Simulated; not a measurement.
# KCo2As2: band structure with r2SCAN

The system is KCo2As2.

```
As Co K
1.0
    -1.86997    1.86997    6.81991
     1.86997   -1.86997    6.81991
     1.86997    1.86997   -6.81991
As Co K
2 2 1
Direct
  0.65345 0.65345 0.00000
  0.34655 0.34655 0.00000
  0.25000 0.75000 0.50000
  0.75000 0.25000 0.50000
  0.00000 0.00000 0.00000
```

The cell is a database's computed one.

```
Program                             : unnamed code
Task                                : band structure
Functional                          : r2SCAN
Potentials or basis                 : built-in PAW
Cutoff                              : 500 eV (not typed: the program's choice for these potentials)
k mesh                              : 10 × 10 × 10
Occupations                         : fermi-dirac, width 0.05 eV
Spin                                : collinear spin, ferromagnetic start
Starting moments                    : [0.0, 0.0, 2.0, 2.0, 0.0] μB
Path                                : [["G", "X", "Y", "S", "G", "Z", "S1", "N", "P", "Y1", "Z"], ["X", "P"]]
Points for each segment of the path : 14
```

The pressure is 0.0 GPa and the largest force is 0.033 eV/Å. The band gap on the k mesh is none (metal or under the smearing width), the net moment is 0.00 μB per cell and the absolute moment is 0.00 μB per cell.

Forces on the atoms (eV/Å):
```
As   0.000  0.000  0.033
As   0.000  0.000 -0.033
Co   0.000  0.000  0.000
Co   0.000  0.000  0.000
K    0.000  0.000  0.000
```

Levels at the corners of the path, in eV from the Fermi level:
Spin up:
```
point  band 33  band 34  band 35  band 36  band 37  band 38  band 39  band 40  band 41  band 42
    Γ    -1.41    -1.02    -0.42    -0.42    -0.14     1.81     2.72     2.72     3.59     3.78
    X    -2.36    -2.17    -1.33    -1.26    -1.17    -1.17     0.24     0.27     4.12     5.12
    Y    -2.36    -2.07    -1.39    -1.17    -1.17    -1.07     0.27     0.29     4.18     5.17
    S    -1.89    -1.82    -1.58    -1.40     0.48     1.09     1.64     2.19     3.45     5.41
    Γ    -1.41    -1.02    -0.42    -0.42    -0.14     1.81     2.72     2.72     3.59     3.78
    Z    -1.02    -0.65    -0.38    -0.38    -0.34    -0.14     2.65     2.65     3.78     4.33
   S1    -1.89    -1.82    -1.58    -1.40     0.48     1.09     1.64     2.19     3.45     5.41
    N    -1.88    -1.86    -1.57    -1.47     0.70     0.74     1.78     2.03     3.91     5.50
    P    -2.36    -2.17    -1.30    -1.30    -1.17    -1.17     0.26     0.26     4.62     4.70
   Y1    -2.36    -2.07    -1.39    -1.17    -1.17    -1.07     0.27     0.29     4.18     5.17
    Z    -1.02    -0.65    -0.38    -0.38    -0.34    -0.14     2.65     2.65     3.78     4.33
    X    -2.36    -2.17    -1.33    -1.26    -1.17    -1.17     0.24     0.27     4.12     5.12
    P    -2.36    -2.17    -1.30    -1.30    -1.17    -1.17     0.26     0.26     4.62     4.70
```
Spin down:
| point | band 33 | band 34 | band 35 | band 36 | band 37 | band 38 | band 39 | band 40 | band 41 | band 42 |
| --- | --- | --- | --- | --- | --- | --- | --- | --- | --- | --- |
| Γ | -1.41 | -1.02 | -0.42 | -0.42 | -0.14 | 1.81 | 2.72 | 2.72 | 3.59 | 3.78 |
| X | -2.36 | -2.17 | -1.33 | -1.26 | -1.17 | -1.17 | 0.24 | 0.27 | 4.12 | 5.12 |
| Y | -2.36 | -2.07 | -1.39 | -1.17 | -1.17 | -1.07 | 0.27 | 0.29 | 4.18 | 5.17 |
| S | -1.89 | -1.82 | -1.58 | -1.40 | 0.48 | 1.09 | 1.64 | 2.19 | 3.45 | 5.41 |
| Γ | -1.41 | -1.02 | -0.42 | -0.42 | -0.14 | 1.81 | 2.72 | 2.72 | 3.59 | 3.78 |
| Z | -1.02 | -0.65 | -0.38 | -0.38 | -0.34 | -0.14 | 2.65 | 2.65 | 3.78 | 4.33 |
| S1 | -1.89 | -1.82 | -1.58 | -1.40 | 0.48 | 1.09 | 1.64 | 2.19 | 3.45 | 5.41 |
| N | -1.88 | -1.86 | -1.57 | -1.47 | 0.70 | 0.74 | 1.78 | 2.03 | 3.91 | 5.50 |
| P | -2.36 | -2.17 | -1.30 | -1.30 | -1.17 | -1.17 | 0.26 | 0.26 | 4.62 | 4.70 |
| Y1 | -2.36 | -2.07 | -1.39 | -1.17 | -1.17 | -1.07 | 0.27 | 0.29 | 4.18 | 5.17 |
| Z | -1.02 | -0.65 | -0.38 | -0.38 | -0.34 | -0.14 | 2.65 | 2.65 | 3.78 | 4.33 |
| X | -2.36 | -2.17 | -1.33 | -1.26 | -1.17 | -1.17 | 0.24 | 0.27 | 4.12 | 5.12 |
| P | -2.36 | -2.17 | -1.30 | -1.30 | -1.17 | -1.17 | 0.26 | 0.26 | 4.62 | 4.70 |

Wall time 90 s on 2 threads of Intel(R) Xeon(R) Platinum 8488C (Sapphire Rapids), with other jobs on the host, peak memory 1.2 GiB.

Caveat: the magnetic or orbital state may not be the lowest; the starting moments collapsed, and a magnetic state may lie lower; the PAW data sets come from PBE, with cores solved anew for the run's functional, which leaves a small shift of forces and pressure; the starting moments weren't kept.
